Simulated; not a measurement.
**LiPt: a listed cell, distorted in several ways**

Aim: see how energy, forces, stress and gap of LiPt answer to random distortions, further strains and shifts, distortions that keep the symmetry. Nothing is relaxed unless a step says so.

Program: an electronic-structure code. Level of theory: DFT PBE, scalar-relativistic, plane waves, PAW. These are calculated values, not measurements.

1 further run of the same task is left out (set aside as unsound or not needed).

**1. Starting point**

It takes space group P-6m2 (No. 187, hexagonal). The conventional cell has a = 2.728 Å, b = 2.728 Å, c = 4.226 Å, α = 90.00°, β = 90.00°, γ = 120.00°. Around Li (site symmetry -6m2) lie 6 Pt at 2.64 Å and 6 Li at 2.73 Å. Around Pt (site symmetry -6m2) lie 6 Li at 2.64 Å and 6 Pt at 2.73 Å.

Coordinates:

```xyz
2
Lattice="2.7280 0.0000 0.0000 -1.3640 2.3625 0.0000 0.0000 0.0000 4.2260" Properties=species:S:1:pos:R:3 pbc="T T T"
Li    0.0000    0.0000    2.1130
Pt    1.3640    0.7875    0.0000
```

The structure comes from the Crystallography Open Database.

**2. A change within the space group**

Against the listed cell: strain xx, yy, zz, yz, xz, xy = -3.6, -3.6, +5.4, +0.0, +0.0, +0.0 %.

Input file input.yaml:

```yaml
crystal:
  lattice:
    - [2.6298749665, 0.0, 0.0]
    - [-1.3149374832, 2.2775385298, 0.0]
    - [0.0, 0.0, 4.45433078]
  atoms:
    - { symbol: Li, position: [0.0, 0.0, 0.5] }
    - { symbol: Pt, position: [0.6666666667, 0.3333333333, 0.0] }
basis:
  ecutwfc: 420
kpoints:
  mp_grid: { grid: [18, 18, 10] }
hamiltonian:
  xc: pbe
scf:
  occupations: { method: gaussian, width: 0.1 }
output:
  forces: true
  stress: true
  eigenvalues: true
  populations: true
```

Command:

```sh
> dft run input.yaml --threads 1 --pin off --max-ram 1331MiB --backend cpu --events-out ev --progress --plain --runs-dir out
```

The log of the run, cut to the lines that bear on the results:

```text
Warning: RAYON_NUM_THREADS=1 ignored (pool sized by the plan → 1); use --threads N
[...]
Pseudopotentials: kind: paw
Pseudopotential: Li, paw, valence charge 3, recommended cutoff 420 eV (normal), Li.paw
Pseudopotential: Pt, paw, valence charge 18, recommended cutoff 420 eV (normal), Pt.paw
Functional definition: PBE
[...]
Crystal: 2 atoms, lattice volume = 26.680 Å³
Basis set: ecut = 420 eV, 549 PW (Γ), exchange–correlation on 36×36×60 points (8 copies of the dense FFT grid, shifted against one another)
Bands: 15, of which v1, the nominal top of the filled ones, is band 11 counted from 1 (10 counted from 0)
Symmetry: 12 space group operations
Space group: P-6m2 (ITA 187), of the structure as read, at distance tolerance 3.0e-5 Å
k-points: 222 of 3240 (time reversal used)
[...]
SCF iter   1: F=—  HF=-12728.743733 eV  |F-HF|=—  |Δ(HF+E_count)|=         —  Δρ=5.38e-3  dr2=7.76e-3  ethr=1.77e-3  ⟨swp⟩=5.0  Hψ=15822  notcnv=0
[...]
SCF iter   6: F=-12728.743457 eV  HF=-12728.743457 eV  |F-HF|=4.35e-10  |Δ(HF+E_count)|=   2.05e-8  Δρ=1.89e-6  dr2=1.04e-9  ethr=1.59e-10  ⟨swp⟩=3.0  Hψ=11544  notcnv=0
[...]
SCF converged after 6 iterations
Free energy (F): -12728.743457 eV
[...]
E sigma→0 (E₀):  -12728.741079 eV
Entropy (-TS):   -0.004757 eV (-2.379 meV/atom)
Fermi energy:    14.865679 eV
[...]
--- Forces (eV/Å), atoms counted from 1 ---
  atom   1  Li     0.00000000    -0.00000000     0.00000000
  atom   2  Pt    -0.00000000    -0.00000000     0.00000000
[...]
--- Stress (GPa, compression-positive) ---
       21.744364       0.000000       0.000000
        0.000000      21.744364       0.000000
        0.000000       0.000000      -4.738848
  P = ⅓ Tr σ = 12.9166 GPa (129.166 kbar)
--- Band table (eV; the first three rows and the last of 222) ---
  k-point 0: bands = ["-83.7884", "-37.8155", "-37.8077", "-37.8077", "-31.3232", "5.8146", "9.5456", "11.0576", "11.0576", "13.9822", "13.9822", "14.0178", "20.5487", "30.8305", "32.6853"]
[...]
--- Löwdin populations: 2 sites ---
  site symbol       q [e]
     0     Li      2.5854
     1     Pt     18.1735
  spilling = 0.011482 (of n_electrons = 21.000000)
```

It took 18 s on 1 thread of an x86-64 CPU, shared host; peak memory 0.39 GiB.

By site:

```
atom  Löwdin electrons
 Li1              2.59
 Pt2             18.17
```

The Löwdin counts miss 0.24 of the 21 electrons, which the atomic orbitals do not span, so they are no charges.

**3. Random moves and strain, cell strained**

The change: strain xx, yy, zz, yz, xz, xy = +3.7, +0.3, +3.0, +0.6, +1.1, +1.1 %; atoms moved by 0.25 Å root mean square, at most 0.25 Å.

Input file input.yaml:

```yaml
crystal:
  lattice:
    - [2.8276823312, 0.0299534528, 0.0288076923]
    - [-1.3879007145, 2.355267022, 0.0003382681]
    - [0.04462656, 0.02637024, 4.35282226]
  atoms:
    - { symbol: Li, position: [0.0282310465, -0.0654513445, 0.4752531945] }
    - { symbol: Pt, position: [0.6384356202, 0.3987846778, 0.0247468055] }
basis:
  ecutwfc: 420
kpoints:
  mp_grid: { grid: [14, 16, 8] }
hamiltonian:
  xc: pbe
scf:
  occupations: { method: gaussian, width: 0.1 }
output:
  forces: true
  stress: true
  eigenvalues: true
```

Command:

```sh
> dft run input.yaml --threads 1 --pin off --max-ram 1331MiB --backend cpu --events-out ev --progress --plain --runs-dir out
```

The log of the run, cut to the lines that bear on the results:

```text
Warning: RAYON_NUM_THREADS=1 ignored (pool sized by the plan → 1); use --threads N
[...]
[... 4 set-up lines as earlier in the session ...]
[...]
Crystal: 2 atoms, lattice volume = 29.166 Å³
Basis set: ecut = 420 eV, 579 PW (Γ), exchange–correlation on 40×40×60 points (8 copies of the dense FFT grid, shifted against one another)
Bands: 15, of which v1, the nominal top of the filled ones, is band 11 counted from 1 (10 counted from 0)
Symmetry: 1 space group operations
Space group: P1 (ITA 1), of the structure as read, at distance tolerance 3.1e-5 Å
k-points: 900 of 1792 (time reversal used)
[...]
SCF iter   1: F=—  HF=-12728.756681 eV  |F-HF|=—  |Δ(HF+E_count)|=         —  Δρ=4.30e-3  dr2=1.63e-3  ethr=1.77e-3  ⟨swp⟩=5.0  Hψ=62721  notcnv=0
[...]
SCF iter   6: F=-12728.757604 eV  HF=-12728.757604 eV  |F-HF|=1.66e-8  |Δ(HF+E_count)|=   7.02e-8  Δρ=7.42e-6  dr2=2.74e-8  ethr=4.76e-10  ⟨swp⟩=5.5  Hψ=47768  notcnv=0
[...]
SCF converged after 6 iterations
Free energy (F): -12728.757604 eV
[...]
E sigma→0 (E₀):  -12728.756492 eV
Entropy (-TS):   -0.002224 eV (-1.112 meV/atom)
Fermi energy:    12.908582 eV
[...]
--- Forces (eV/Å), atoms counted from 1 ---
  atom   1  Li    -0.05575663     0.24469089     0.86442521
  atom   2  Pt     0.05576317    -0.24469092    -0.86489967
[...]
--- Stress (GPa, compression-positive) ---
       -7.341366       0.833387      -0.609318
        0.833389       1.933237       0.988005
       -0.609321       0.988010       0.499377
  P = ⅓ Tr σ = -1.6363 GPa (-16.363 kbar)
--- Band table (eV; the first three rows and the last of 900) ---
  k-point 0: bands = ["-85.1998", "-39.3370", "-39.2964", "-39.2840", "-32.8637", "5.0678", "8.5026", "9.5374", "10.1742", "11.8956", "12.0958", "13.3297", "19.2187", "27.5408", "28.4730"]
[...]
```

Run time: 55 s. Hardware: 1 thread of an x86-64 CPU, shared host; peak memory 0.71 GiB.

**4. A distortion that keeps the symmetry**

What differs from the listed cell: strain xx, yy, zz, yz, xz, xy = +1.8, +1.8, -4.2, +0.0, +0.0, +0.0 %.

Input file input.yaml:

```yaml
crystal:
  lattice:
    - [2.7762049491, 0.0, 0.0]
    - [-1.3881024745, 2.4042640121, 0.0]
    - [0.0, 0.0, 4.04711342]
  atoms:
    - { symbol: Li, position: [0.0, 0.0, 0.5] }
    - { symbol: Pt, position: [0.6666666667, 0.3333333333, 0.0] }
basis:
  ecutwfc: 420
kpoints:
  mp_grid: { grid: [18, 18, 10] }
hamiltonian:
  xc: pbe
scf:
  occupations: { method: gaussian, width: 0.1 }
output:
  forces: true
  stress: true
  eigenvalues: true
  populations: true
```

Command:

```sh
> dft run input.yaml --threads 1 --pin off --max-ram 1331MiB --backend cpu --events-out ev --progress --plain --runs-dir out
```

The log of the run, cut to the lines that bear on the results:

```text
Warning: RAYON_NUM_THREADS=1 ignored (pool sized by the plan → 1); use --threads N
[...]
[... 4 set-up lines as earlier in the session ...]
[...]
Crystal: 2 atoms, lattice volume = 27.013 Å³
Basis set: ecut = 420 eV, 529 PW (Γ), exchange–correlation on 40×40×60 points (8 copies of the dense FFT grid, shifted against one another)
Bands: 15, of which v1, the nominal top of the filled ones, is band 11 counted from 1 (10 counted from 0)
[... 2 set-up lines as earlier in the session ...]
k-points: 222 of 3240 (time reversal used)
[...]
SCF converged after 6 iterations
Free energy (F): -12728.899942 eV
[...]
E sigma→0 (E₀):  -12728.897706 eV
Entropy (-TS):   -0.004472 eV (-2.236 meV/atom)
Fermi energy:    14.137878 eV
[...]
--- Forces (eV/Å), atoms counted from 1 ---
  atom   1  Li    -0.00000000     0.00000000     0.00000000
  atom   2  Pt     0.00000000    -0.00000000    -0.00000000
[...]
--- Stress (GPa, compression-positive) ---
       -0.051197      -0.000000      -0.000000
       -0.000000      -0.051197      -0.000000
       -0.000000      -0.000000       6.845452
  P = ⅓ Tr σ = 2.2477 GPa (22.477 kbar)
--- Band table (eV; the first three rows and the last of 222) ---
  k-point 0: bands = ["-84.0232", "-38.1386", "-38.1386", "-38.1211", "-31.3059", "6.0920", "9.5866", "10.9746", "10.9746", "13.1660", "13.1660", "15.1051", "22.4389", "29.8364", "30.3184"]
[...]
--- Löwdin populations: 2 sites ---
  site symbol       q [e]
     0     Li      2.5652
     1     Pt     18.2300
  spilling = 0.009750 (of n_electrons = 21.000000)
```

Run time: 17 s. Hardware: 1 thread of an x86-64 CPU, shared host; peak memory 0.4 GiB.

By site:

| atom | Löwdin electrons |
| --- | --- |
| Li1 | 2.57 |
| Pt2 | 18.23 |

The Löwdin counts miss 0.20 of the 21 electrons, which the atomic orbitals do not span, so they are no charges.

**5. Random moves and strain, cell strained**

What differs from the listed cell: strain xx, yy, zz, yz, xz, xy = +4.0, +1.7, -1.7, +0.8, +0.7, -2.9 %; atoms moved by 0.06 Å root mean square, at most 0.06 Å.

Input file input.yaml:

```yaml
crystal:
  lattice:
    - [2.8376122555, -0.0784573136, 0.0189323281]
    - [-1.4867521544, 2.4408938988, 0.0090796047]
    - [0.02932844, 0.0331741, 4.15576388]
  atoms:
    - { symbol: Li, position: [0.0200061421, -0.0031915097, 0.5019900615] }
    - { symbol: Pt, position: [0.6466605246, 0.336524843, -0.0019900615] }
basis:
  ecutwfc: 420
kpoints:
  mp_grid: { grid: [16, 16, 10] }
hamiltonian:
  xc: pbe
scf:
  occupations: { method: gaussian, width: 0.1 }
output:
  forces: true
  stress: true
  eigenvalues: true
```

Command:

```sh
> dft run input.yaml --threads 1 --pin off --max-ram 1331MiB --backend cpu --events-out ev --progress --plain --runs-dir out
```

The log of the run, cut to the lines that bear on the results:

```text
Warning: RAYON_NUM_THREADS=1 ignored (pool sized by the plan → 1); use --threads N
[...]
[... 4 set-up lines as earlier in the session ...]
[...]
Crystal: 2 atoms, lattice volume = 28.296 Å³
Basis set: ecut = 420 eV, 559 PW (Γ), exchange–correlation on 40×40×60 points (8 copies of the dense FFT grid, shifted against one another)
Bands: 15, of which v1, the nominal top of the filled ones, is band 11 counted from 1 (10 counted from 0)
[... 1 set-up line as earlier in the session ...]
Space group: P1 (ITA 1), of the structure as read, at distance tolerance 3.0e-5 Å
k-points: 1284 of 2560 (time reversal used)
[...]
SCF iter   1: F=—  HF=-12728.865703 eV  |F-HF|=—  |Δ(HF+E_count)|=         —  Δρ=3.82e-3  dr2=1.56e-3  ethr=1.77e-3  ⟨swp⟩=5.0  Hψ=89679  notcnv=0
[...]
SCF iter   6: F=-12728.866606 eV  HF=-12728.866606 eV  |F-HF|=3.40e-8  |Δ(HF+E_count)|=   1.22e-8  Δρ=7.61e-6  dr2=4.25e-8  ethr=4.76e-10  ⟨swp⟩=5.3  Hψ=66339  notcnv=0
[...]
SCF converged after 6 iterations
Free energy (F): -12728.866606 eV
[...]
E sigma→0 (E₀):  -12728.864972 eV
Entropy (-TS):   -0.003267 eV (-1.633 meV/atom)
Fermi energy:    13.259335 eV
[...]
--- Forces (eV/Å), atoms counted from 1 ---
  atom   1  Li    -0.21153774     0.03814675    -0.06158081
  atom   2  Pt     0.21153230    -0.03815252     0.06222897
[...]
--- Stress (GPa, compression-positive) ---
       -6.046485       5.703123      -0.362213
        5.703123      -1.496177      -0.551794
       -0.362213      -0.551794       1.863199
  P = ⅓ Tr σ = -1.8932 GPa (-18.932 kbar)
--- Band table (eV; the first three rows and the last of 1284) ---
  k-point 0: bands = ["-84.7272", "-38.8611", "-38.8360", "-38.8314", "-32.2382", "5.5396", "8.9469", "9.8676", "10.8181", "12.2842", "12.5001", "14.1678", "20.9533", "28.8296", "29.0226"]
[...]
```

It took 84 s on 1 thread of an x86-64 CPU, shared host; peak memory 0.86 GiB.

Sizes of the forces (eV/Å): Li1 0.22, Pt2 0.22.

**6. Random moves and strain, cell strained**

Against the listed cell: strain xx, yy, zz, yz, xz, xy = -0.3, -1.9, +1.9, -1.9, -0.9, +1.2 %; atoms moved by 0.10 Å root mean square, at most 0.10 Å.

Input file input.yaml:

```yaml
crystal:
  lattice:
    - [2.7188078046, 0.0328996941, -0.0253158508]
    - [-1.3309119314, 2.3007081148, -0.0332458054]
    - [-0.03921728, -0.08211118, 4.30511072]
  atoms:
    - { symbol: Li, position: [-0.0035565667, 0.0163765926, 0.4795385708] }
    - { symbol: Pt, position: [0.6702232334, 0.3169567407, 0.0204614292] }
basis:
  ecutwfc: 420
kpoints:
  mp_grid: { grid: [16, 16, 8] }
hamiltonian:
  xc: pbe
scf:
  occupations: { method: gaussian, width: 0.1 }
output:
  forces: true
  stress: true
  eigenvalues: true
  populations: true
```

Command:

```sh
> dft run input.yaml --threads 1 --pin off --max-ram 1331MiB --backend cpu --events-out ev --progress --plain --runs-dir out
```

The log of the run, cut to the lines that bear on the results:

```text
Warning: RAYON_NUM_THREADS=1 ignored (pool sized by the plan → 1); use --threads N
[...]
[... 4 set-up lines as earlier in the session ...]
[...]
Crystal: 2 atoms, lattice volume = 27.105 Å³
Basis set: ecut = 420 eV, 545 PW (Γ), exchange–correlation on 40×36×60 points (8 copies of the dense FFT grid, shifted against one another)
Bands: 15, of which v1, the nominal top of the filled ones, is band 11 counted from 1 (10 counted from 0)
[... 2 set-up lines as earlier in the session ...]
k-points: 1028 of 2048 (time reversal used)
[...]
SCF converged after 6 iterations
Free energy (F): -12728.804622 eV
[...]
E sigma→0 (E₀):  -12728.801699 eV
Entropy (-TS):   -0.005846 eV (-2.923 meV/atom)
Fermi energy:    14.275071 eV
[...]
--- Forces (eV/Å), atoms counted from 1 ---
  atom   1  Li     0.13470789     0.00260600     0.76383031
  atom   2  Pt    -0.13472424    -0.00261453    -0.76435955
[...]
--- Stress (GPa, compression-positive) ---
        9.447379      -3.684962       1.019477
       -3.684961      12.294719       0.325350
        1.019479       0.325348       1.251225
  P = ⅓ Tr σ = 7.6644 GPa (76.644 kbar)
--- Band table (eV; the first three rows and the last of 1028) ---
  k-point 0: bands = ["-84.0337", "-38.1194", "-38.1026", "-38.0865", "-31.5223", "5.8285", "9.4220", "10.6318", "11.1771", "13.3636", "13.4834", "14.3094", "20.8594", "30.1475", "31.0339"]
[...]
--- Löwdin populations: 2 sites ---
  site symbol       q [e]
     0     Li      2.5644
     1     Pt     18.2116
  spilling = 0.010669 (of n_electrons = 21.000000)
```

Run time: 88 s. Hardware: 1 thread of an x86-64 CPU, shared host; peak memory 0.72 GiB.

Site by site:

```csv
atom,Löwdin electrons
Li1,2.56
Pt2,18.21
```

The Löwdin counts miss 0.22 of the 21 electrons, which the atomic orbitals do not span, so they are no charges.

Sizes of the forces (eV/Å): Li1 0.78, Pt2 0.78.

[end of part 1 of 2]
